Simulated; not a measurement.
**InPd: energies, forces and stress near the listed structure**

How do energy, forces, pressure and gap of InPd change under further strains and shifts, swapped elements, distortions that keep the symmetry? Each case is one self-consistent run.

Computed with an electronic-structure code (DFT PBE, scalar-relativistic, plane waves, PAW, unless a step's input says otherwise).

### Step 1. The structure to begin with

Symmetry: Pm-3m, No. 221, cubic system. Conventional cell: a = 3.272 Å, b = 3.272 Å, c = 3.272 Å, α = 90.00°, β = 90.00°, γ = 90.00°. In (site symmetry m-3m) has 8 Pd at 2.83 Å as nearest neighbours. Around Pd (site symmetry m-3m) lie 8 In at 2.83 Å.

Structure file:

```cif
data_structure
_symmetry_space_group_name_H-M 'P 1'
_symmetry_Int_Tables_number 1
_cell_length_a 3.2719
_cell_length_b 3.2719
_cell_length_c 3.2719
_cell_angle_alpha 90.000
_cell_angle_beta 90.000
_cell_angle_gamma 90.000
_cell_volume 35.03
loop_
_atom_site_label
_atom_site_type_symbol
_atom_site_fract_x
_atom_site_fract_y
_atom_site_fract_z
_atom_site_occupancy
In1 In 0.00000 0.00000 0.00000 1
Pd1 Pd 0.50000 0.50000 0.50000 1
```

The structure comes from the Materials Project (structure only).

### Step 2. One element swapped, cell strained: In → B, first probe

What differs from the listed cell: B takes all sites of In, and lengths are scaled by 0.876 as a first guess of the size; strain xx, yy, zz, yz, xz, xy = +4.3, +4.3, +4.3, +0.0, +0.0, +0.0 %.

Contents of input.yaml:

```yaml
crystal:
  lattice:
    - [2.9898074425, 0.0, 0.0]
    - [0.0, 2.9898074425, 0.0]
    - [0.0, 0.0, 2.9898074425]
  atoms:
    - { symbol: B, position: [0.0, 0.0, 0.0] }
    - { symbol: Pd, position: [0.5, 0.5, 0.5] }
basis:
  ecutwfc: 420
kpoints:
  mp_grid: { grid: [6, 6, 6] }
hamiltonian:
  xc: pbe
scf:
  occupations: { method: gaussian, width: 0.1 }
output:
  forces: true
  stress: true
  eigenvalues: true
```

Command:

```sh
> dft run input.yaml --threads 1 --pin off --max-ram 1331MiB --backend cpu --events-out ev --progress --plain --runs-dir out
```

What it wrote (excerpt; [...] marks lines left out):

```text
[...]
SCF converged after 6 iterations
Free energy (F): -7127.111997 eV
[...]
E sigma→0 (E₀):  -7127.107802 eV
Entropy (-TS):   -0.008390 eV (-4.195 meV/atom)
Fermi energy:    13.507979 eV
[...]
--- Forces (eV/Å), atoms counted from 1 ---
  atom   1  B     -0.00000000     0.00000000    -0.00000000
  atom   2  Pd     0.00000000     0.00000000     0.00000000
[...]
--- Stress (GPa, compression-positive) ---
      -29.123041       0.000000       0.000000
        0.000000     -29.123041       0.000000
        0.000000      -0.000000     -29.123041
  P = ⅓ Tr σ = -29.1230 GPa (-291.230 kbar)
--- Band table (eV; the first three rows and the last of 20) ---
  k-point 0: bands = ["-71.1499", "-36.8228", "-36.8228", "-36.8228", "3.3234", "9.3263", "9.3263", "11.6753", "11.6753", "11.6753", "15.8184", "15.8184", "15.8184", "21.7054", "26.4578"]
[...]
```

It took 1.8 s on 1 thread of an x86-64 CPU, shared host; peak memory 0.29 GiB.

### Step 3. One element swapped, cell strained: In → B

input.yaml, as its differences from that of step 2:

```diff
@@ -11,3 +11,3 @@
 kpoints:
-  mp_grid: { grid: [6, 6, 6] }
+  mp_grid: { grid: [14, 14, 14] }
 hamiltonian:
@@ -20 +20,5 @@
   eigenvalues: true
+  write_density: true
+  write_potential: true
+  elf: true
+  volumetric_format: npy
```

Command:

```sh
> dft run input.yaml --threads 1 --pin off --max-ram 1331MiB --backend cpu --events-out ev --progress --plain --runs-dir out
```

What it wrote (excerpt; [...] marks lines left out):

```text
Warning: RAYON_NUM_THREADS=1 ignored (pool sized by the plan → 1); use --threads N
[...]
Pseudopotentials: kind: paw
Pseudopotential: B, paw, valence charge 3, recommended cutoff 420 eV (normal), B.paw
Pseudopotential: Pd, paw, valence charge 18, recommended cutoff 420 eV (normal), Pd.paw
Functional definition: PBE
[...]
Crystal: 2 atoms, lattice volume = 26.726 Å³
Basis set: ecut = 420 eV, 485 PW (Γ), exchange–correlation on 40×40×40 points (8 copies of the dense FFT grid, shifted against one another)
Bands: 15, of which v1, the nominal top of the filled ones, is band 11 counted from 1 (10 counted from 0)
Symmetry: 48 space group operations
Space group: Pm-3m (ITA 221), of the structure as read, at distance tolerance 3.0e-5 Å
k-points: 120 of 2744
[...]
SCF iter   1: F=—  HF=-7127.094884 eV  |F-HF|=—  |Δ(HF+E_count)|=         —  Δρ=2.19e-3  dr2=1.08e-3  ethr=1.77e-3  ⟨swp⟩=5.1  Hψ=9292  notcnv=0
[...]
SCF iter   6: F=-7127.095253 eV  HF=-7127.095253 eV  |F-HF|=2.04e-10  |Δ(HF+E_count)|=  8.37e-11  Δρ=1.99e-6  dr2=6.05e-10  ethr=1.55e-10  ⟨swp⟩=5.1  Hψ=9273  notcnv=0
[...]
SCF converged after 6 iterations
Free energy (F): -7127.095253 eV
[...]
E sigma→0 (E₀):  -7127.092150 eV
Entropy (-TS):   -0.006206 eV (-3.103 meV/atom)
Fermi energy:    13.578326 eV
[...]
--- Forces (eV/Å), atoms counted from 1 ---
  atom   1  B     -0.00000000     0.00000000     0.00000000
  atom   2  Pd     0.00000000     0.00000000     0.00000000
[...]
--- Stress (GPa, compression-positive) ---
      -28.454257       0.000000       0.000000
       -0.000000     -28.454257       0.000000
        0.000000      -0.000000     -28.454257
  P = ⅓ Tr σ = -28.4543 GPa (-284.543 kbar)
--- Band table (eV; the first three rows and the last of 120) ---
  k-point 0: bands = ["-71.1326", "-36.8066", "-36.8066", "-36.8066", "3.3243", "9.3354", "9.3354", "11.6875", "11.6875", "11.6875", "15.8200", "15.8200", "15.8200", "21.7080", "26.4607"]
[...]
```

Run time: 6.6 s. Hardware: 1 thread of an x86-64 CPU, shared host; peak memory 0.34 GiB.

Density in a lattice plane of the grid's cell (edges 2.99 and 2.99 Å, at 0.000 of the third edge), which holds B.

Ten even steps from '0' (0.15 e/Å³) to '9' (0.52 e/Å³):
```
468998642100000124689986
789997532100000123579998
999986432100000123468999
998765321100000112356789
666543221000000012234566
443322111000000011122334
222111110000000001111122
000000000001110000000000
000000000011111000000000
000000000011111000000000
000000000011111000000000
000000000001110000000000
222111110000000001111122
443322111000000011122334
666543221000000012234566
998765321100000112356789
999986432100000123468999
789997532100000123579998
468998642100000124689986
246998642100000124689964
```
Columns run along the first of these edges and rows up along the second, over one cell in 24 and 20 even steps from the bottom left corner. Atoms in the plane (fractional): B at (0.00, 0.00).

ELF in the same plane.

Ten even steps from ' ' (0.02) to '@' (0.69):
```
    ..==**%%@@%%##**==------==**##%%@@%%**==..  
..::--**%%@@@@%%##++==------==++##%%@@@@%%**--::
==++**%%@@@@@@%%**++==------==++**%%@@@@@@%%**++
%%%%@@@@@@@@%%##++==--::::::--==++##%%@@@@@@@@%%
@@@@@@@@@@%%##**==----::::::----==**##%%@@@@@@@@
%%%%%%%%##**++==----::::::::::----==++**##%%%%%%
####****++++==----::::::::::::::----==++++****##
++++======----::::::::::::::::::::::----======++
------------::::::::::......::::::::::----------
--------::::::::::::::......::::::::::::::------
------------::::::::::......::::::::::----------
++++======----::::::::::::::::::::::----======++
####****++++==----::::::::::::::----==++++****##
%%%%%%%%##**++==----::::::::::----==++**##%%%%%%
@@@@@@@@@@%%##**==----::::::----==**##%%@@@@@@@@
%%%%@@@@@@@@%%##++==--::::::--==++##%%@@@@@@@@%%
==++**%%@@@@@@%%**++==------==++**%%@@@@@@%%**++
..::--**%%@@@@%%##++==------==++##%%@@@@%%**--::
    ..==**%%@@%%##**==------==**##%%@@%%**==..  
      ::++%%@@@@##**==------==**##@@@@%%++::    
```
Columns run along the first of these edges and rows up along the second, over one cell in 24 and 20 even steps from the bottom left corner. Atoms in the plane (fractional): B at (0.00, 0.00).

Both are smooth fields of the valence electrons: close to the nuclei they are not physical.

The highest ELF values outside the cores: 0.71 in the shell around B, 0.8 Å from B.

### Step 4. A distortion that keeps the symmetry

The change: strain xx, yy, zz, yz, xz, xy = -0.9, -0.9, -0.9, +0.0, +0.0, +0.0 %.

Contents of input.yaml:

```yaml
crystal:
  lattice:
    - [3.2429613185, 0.0, 0.0]
    - [0.0, 3.2429613185, 0.0]
    - [0.0, 0.0, 3.2429613185]
  atoms:
    - { symbol: In, position: [0.0, 0.0, 0.0] }
    - { symbol: Pd, position: [0.5, 0.5, 0.5] }
basis:
  ecutwfc: 420
kpoints:
  mp_grid: { grid: [14, 14, 14] }
hamiltonian:
  xc: pbe
scf:
  occupations: { method: gaussian, width: 0.1 }
output:
  forces: true
  stress: true
  eigenvalues: true
```

Command:

```sh
> dft run input.yaml --threads 1 --pin off --max-ram 1331MiB --backend cpu --events-out ev --progress --plain --runs-dir out
```

What it wrote (excerpt; [...] marks lines left out):

```text
Warning: RAYON_NUM_THREADS=1 ignored (pool sized by the plan → 1); use --threads N
[...]
[... 1 set-up line as earlier in the session ...]
Pseudopotential: In, paw, valence charge 13, recommended cutoff 420 eV (normal), In.paw
[... 2 set-up lines as earlier in the session ...]
[...]
Crystal: 2 atoms, lattice volume = 34.106 Å³
Basis set: ecut = 420 eV, 691 PW (Γ), exchange–correlation on 48×48×48 points (8 copies of the dense FFT grid, shifted against one another)
Bands: 20, of which v1, the nominal top of the filled ones, is band 16 counted from 1 (15 counted from 0)
[... 1 set-up line as earlier in the session ...]
Space group: Pm-3m (ITA 221), of the structure as read, at distance tolerance 3.2e-5 Å
k-points: 120 of 2744
[...]
SCF iter   1: F=—  HF=-12571.628796 eV  |F-HF|=—  |Δ(HF+E_count)|=         —  Δρ=1.85e-3  dr2=9.96e-4  ethr=1.77e-3  ⟨swp⟩=5.8  Hψ=10790  notcnv=0
[...]
SCF iter   6: F=-12571.629223 eV  HF=-12571.629223 eV  |F-HF|=4.73e-11  |Δ(HF+E_count)|=   7.13e-9  Δρ=1.43e-6  dr2=3.46e-10  ethr=2.03e-11  ⟨swp⟩=2.9  Hψ=8356  notcnv=0
[...]
SCF converged after 6 iterations
Free energy (F): -12571.629223 eV
[...]
E sigma→0 (E₀):  -12571.627655 eV
Entropy (-TS):   -0.003137 eV (-1.568 meV/atom)
Fermi energy:    17.420100 eV
[...]
--- Forces (eV/Å), atoms counted from 1 ---
  atom   1  In    -0.00000000     0.00000000     0.00000000
  atom   2  Pd     0.00000000    -0.00000000    -0.00000000
[...]
--- Stress (GPa, compression-positive) ---
        7.436378       0.000000       0.000000
        0.000000       7.436378       0.000000
        0.000000       0.000000       7.436378
  P = ⅓ Tr σ = 7.4364 GPa (74.364 kbar)
--- Band table (eV; the first three rows and the last of 120) ---
  k-point 0: bands = ["-67.2679", "-33.0160", "-33.0160", "-33.0160", "2.2948", "2.2948", "2.7366", "2.7366", "2.7366", "7.0524", "13.3864", "13.3864", "14.9967", "14.9967", "14.9967", "21.6075", "21.6075", "21.6075", "27.1014", "28.0954"]
[...]
```

It took 8.1 s on 1 thread of an x86-64 CPU, shared host; peak memory 0.38 GiB.

### Step 5. Variant: hubbard.sites [{species: Pd, l: d, u_eff: 3.0}], hubbard.double_counting fll

input.yaml, as its differences from that of step 4:

```diff
@@ -14,2 +14,3 @@
   xc: pbe
+  hubbard: { sites: [{ species: Pd, l: d, u_eff: 3.0 }], double_counting: fll }
 scf:
@@ -18,3 +19,3 @@
   forces: true
+  eigenvalues: true
   stress: true
-  eigenvalues: true
```

Command:

```sh
> dft run input.yaml --threads 1 --pin off --max-ram 1331MiB --backend cpu --events-out ev --progress --plain --runs-dir out
```

What it wrote (excerpt; [...] marks lines left out):

```text
Warning: RAYON_NUM_THREADS=1 ignored (pool sized by the plan → 1); use --threads N
In: projections on atomic orbitals take those of the free atom [Kr] 4d10 5s2 5p1, of charge +0.00 (hamiltonian.pseudopotentials.projection_atoms); the dataset's partial waves leave at most 3.8e-6 of an orbital's norm unspanned inside its sphere
Pd: projections on atomic orbitals take those of the free atom [Ar 3d10] 4s2 4p6 4d10, of charge +0.00 (hamiltonian.pseudopotentials.projection_atoms); the dataset's partial waves leave at most 1.0e-5 of an orbital's norm unspanned inside its sphere
[...]
[... 4 set-up lines as earlier in the session ...]
[...]
Crystal: 2 atoms, lattice volume = 34.106 Å³
[...]
SCF iter   8: F=-12570.878884 eV  HF=-12570.878884 eV  |F-HF|=3.74e-9  |Δ(HF+E_count)|=   4.67e-9  Δρ=3.06e-6  dr2=4.48e-9  ethr=1.51e-10  ⟨swp⟩=2.2  Hψ=7566  notcnv=0
[...]
SCF converged after 8 iterations
Free energy (F): -12570.878884 eV
[...]
E sigma→0 (E₀):  -12570.877479 eV
Entropy (-TS):   -0.002811 eV (-1.406 meV/atom)
Fermi energy:    17.186416 eV
[...]
--- Forces (eV/Å), atoms counted from 1 ---
  atom   1  In    -0.00000000     0.00000000     0.00000000
  atom   2  Pd    -0.00000000    -0.00000000    -0.00000000
[...]
--- Stress (GPa, compression-positive) ---
        7.591957       0.000000       0.000000
        0.000000       7.591957       0.000000
        0.000000       0.000000       7.591957
  P = ⅓ Tr σ = 7.5920 GPa (75.920 kbar)
--- Band table (eV; the first three rows and the last of 120) ---
  k-point 0: bands = ["-66.7361", "-32.5110", "-32.5110", "-32.5110", "2.1065", "2.1065", "2.5601", "2.5601", "2.5601", "7.0304", "12.3065", "12.3065", "14.0868", "14.0868", "14.0868", "21.5941", "21.5941", "21.5941", "27.1399", "28.1421"]
[...]
Occupation matrices written to <dir>
```

Wall time 18 s (1 thread of an x86-64 CPU, shared host); peak memory 0.41 GiB.

| run | ending | energy change | pressure (GPa) | gap (eV) | force (eV/Å) | cycles | time |
| --- | --- | --- | --- | --- | --- | --- | --- |
| step 4 | converged | 0 | 7.4 | 0.00 | 0.00 | 6 | 8.1 s |
| variant | converged | +375.2 meV/atom (U changed: no physical gain or loss) | 7.6 | 0.00 | 0.00 | 8 | 18 s |

Changing the Hubbard U moves the energy by +375.2 meV/atom. The U term adds an energy of its own, so the shift says nothing about which run is better. Cost: 8 SCF cycles against 6, 18 s against 8.1 s.

### Step 6. A distortion of lower symmetry

What differs from the listed cell: strain xx, yy, zz, yz, xz, xy = +4.0, +4.0, +4.0, +2.0, +2.0, +2.0 %; atoms moved by 0.25 Å root mean square, at most 0.25 Å.

Contents of input.yaml:

```yaml
crystal:
  lattice:
    - [3.4014841361, 0.0654376956, 0.0654376956]
    - [0.0654376956, 3.4014841361, 0.0654376956]
    - [0.0654376956, 0.0654376956, 3.4014841361]
  atoms:
    - { symbol: In, position: [-0.0441145019, -0.0441145019, -0.0441145019] }
    - { symbol: Pd, position: [0.5441145019, 0.5441145019, 0.5441145019] }
basis:
  ecutwfc: 420
kpoints:
  mp_grid: { grid: [12, 12, 12] }
hamiltonian:
  xc: pbe
scf:
  occupations: { method: gaussian, width: 0.1 }
output:
  forces: true
  stress: true
  eigenvalues: true
```

Command:

```sh
> dft run input.yaml --threads 1 --pin off --max-ram 1331MiB --backend cpu --events-out ev --progress --plain --runs-dir out
```

What it wrote (excerpt; [...] marks lines left out):

```text
Warning: RAYON_NUM_THREADS=1 ignored (pool sized by the plan → 1); use --threads N
[...]
[... 4 set-up lines as earlier in the session ...]
[...]
Crystal: 2 atoms, lattice volume = 39.312 Å³
Basis set: ecut = 420 eV, 763 PW (Γ), exchange–correlation on 48×48×48 points (8 copies of the dense FFT grid, shifted against one another)
Bands: 20, of which v1, the nominal top of the filled ones, is band 16 counted from 1 (15 counted from 0)
Symmetry: 6 space group operations
Space group: R3m (ITA 160), of the structure as read, at distance tolerance 3.4e-5 Å
k-points: 189 of 1728 (time reversal used)
[...]
SCF iter   1: F=—  HF=-12571.295788 eV  |F-HF|=—  |Δ(HF+E_count)|=         —  Δρ=1.89e-3  dr2=9.26e-4  ethr=1.77e-3  ⟨swp⟩=5.9  Hψ=16690  notcnv=0
[...]
SCF iter   6: F=-12571.296660 eV  HF=-12571.296660 eV  |F-HF|=1.49e-9  |Δ(HF+E_count)|=   1.32e-7  Δρ=1.15e-5  dr2=4.39e-8  ethr=3.23e-10  ⟨swp⟩=4.4  Hψ=15708  notcnv=0
[...]
SCF converged after 6 iterations
Free energy (F): -12571.296660 eV
[...]
E sigma→0 (E₀):  -12571.294630 eV
Entropy (-TS):   -0.004060 eV (-2.030 meV/atom)
Fermi energy:    14.394236 eV
[...]
--- Forces (eV/Å), atoms counted from 1 ---
  atom   1  In     0.94518570     0.94518570     0.94518570
  atom   2  Pd    -0.94521773    -0.94521773    -0.94521773
[...]
--- Stress (GPa, compression-positive) ---
        0.455119       3.903638       3.903638
        3.903638       0.455119       3.903638
        3.903638       3.903638       0.455119
  P = ⅓ Tr σ = 0.4551 GPa (4.551 kbar)
--- Band table (eV; the first three rows and the last of 189) ---
  k-point 0: bands = ["-69.9357", "-35.7134", "-35.6791", "-35.6791", "-0.3103", "-0.3103", "-0.0851", "0.0031", "0.0031", "5.2181", "10.8345", "10.8345", "12.1215", "12.1496", "12.1496", "18.8779", "18.8779", "18.9692", "22.0250", "23.8747"]
[...]
```

Wall time 22 s (1 thread of an x86-64 CPU, shared host); peak memory 0.46 GiB.

### Step 7. A change within a subgroup

What differs from the listed cell: strain xx, yy, zz, yz, xz, xy = +1.6, +1.6, +1.6, -6.0, -6.0, -6.0 %; atoms moved by 0.10 Å root mean square, at most 0.10 Å.

Contents of input.yaml:

```yaml
crystal:
  lattice:
    - [3.3229261826, -0.1963130868, -0.1963130868]
    - [-0.1963130868, 3.3229261826, -0.1963130868]
    - [-0.1963130868, -0.1963130868, 3.3229261826]
  atoms:
    - { symbol: In, position: [0.0176458008, 0.0176458008, 0.0176458008] }
    - { symbol: Pd, position: [0.4823541992, 0.4823541992, 0.4823541992] }
basis:
  ecutwfc: 420
kpoints:
  mp_grid: { grid: [12, 12, 12] }
hamiltonian:
  xc: pbe
scf:
  occupations: { method: gaussian, width: 0.1 }
output:
  forces: true
  stress: true
  eigenvalues: true
```

Command:

```sh
> dft run input.yaml --threads 1 --pin off --max-ram 1331MiB --backend cpu --events-out ev --progress --plain --runs-dir out
```

What it wrote (excerpt; [...] marks lines left out):

```text
Warning: RAYON_NUM_THREADS=1 ignored (pool sized by the plan → 1); use --threads N
[...]
[... 4 set-up lines as earlier in the session ...]
[...]
Crystal: 2 atoms, lattice volume = 36.292 Å³
Basis set: ecut = 420 eV, 701 PW (Γ), exchange–correlation on 48×48×48 points (8 copies of the dense FFT grid, shifted against one another)
Bands: 20, of which v1, the nominal top of the filled ones, is band 16 counted from 1 (15 counted from 0)
[... 1 set-up line as earlier in the session ...]
Space group: R3m (ITA 160), of the structure as read, at distance tolerance 3.3e-5 Å
k-points: 189 of 1728 (time reversal used)
[...]
SCF iter   1: F=—  HF=-12571.040239 eV  |F-HF|=—  |Δ(HF+E_count)|=         —  Δρ=2.50e-3  dr2=9.40e-4  ethr=1.77e-3  ⟨swp⟩=5.7  Hψ=16696  notcnv=0
[...]
SCF iter   6: F=-12571.040904 eV  HF=-12571.040904 eV  |F-HF|=1.39e-9  |Δ(HF+E_count)|=   1.31e-8  Δρ=4.73e-6  dr2=6.60e-9  ethr=3.23e-10  ⟨swp⟩=5.6  Hψ=14005  notcnv=0
[...]
SCF converged after 6 iterations
Free energy (F): -12571.040904 eV
[...]
E sigma→0 (E₀):  -12571.039240 eV
Entropy (-TS):   -0.003329 eV (-1.665 meV/atom)
Fermi energy:    15.955681 eV
[...]
--- Forces (eV/Å), atoms counted from 1 ---
  atom   1  In    -1.74505029    -1.74505029    -1.74505029
  atom   2  Pd     1.74505479     1.74505479     1.74505479
[...]
--- Stress (GPa, compression-positive) ---
       10.477059      14.659813      14.659813
       14.659813      10.477059      14.659813
       14.659813      14.659813      10.477059
  P = ⅓ Tr σ = 10.4771 GPa (104.771 kbar)
--- Band table (eV; the first three rows and the last of 189) ---
  k-point 0: bands = ["-68.5309", "-34.4596", "-34.2086", "-34.2086", "1.1347", "1.1347", "1.2579", "1.5357", "1.5357", "6.2424", "12.3025", "12.3025", "13.4561", "13.7181", "13.7181", "20.0091", "20.7333", "20.7333", "25.3714", "26.4728"]
[...]
```

It took 20 s on 1 thread of an x86-64 CPU, shared host; peak memory 0.45 GiB.

Sizes of the forces (eV/Å): In1 3.02, Pd2 3.02.

### Step 8. Results

| step | case | energy (meV/atom) | pressure (GPa) | largest force (eV/Å) | gap on the mesh (eV) |
| --- | --- | --- | --- | --- | --- |
| 3 | one element swapped, cell strained: In → B | n/a | -28.5 | 0.00 | 0.00 |
| 4 | a distortion that keeps the symmetry | +0.0 | 7.4 | 0.00 | 0.00 |
| 6 | a distortion of lower symmetry | +166.5* | 0.5 | 1.64 | 0.00 |
| 7 | a change within a subgroup | +294.2* | 10.5 | 3.02 | 0.00 |

Energies are counted from step 4, with the smearing taken to zero; a star marks another k mesh, which can shift energies by itself, so starred rows don't rank against the others. Other atoms or functionals have another zero of energy (n/a). A gap of 0.00 means none on the mesh at this level.

What this shows: Among the distorted cells of the listed formula and level the largest force, 3.02 eV/Å, comes in step 7, shared by 2 atoms. The distorted cells of the listed formula and level show no gap on the mesh.
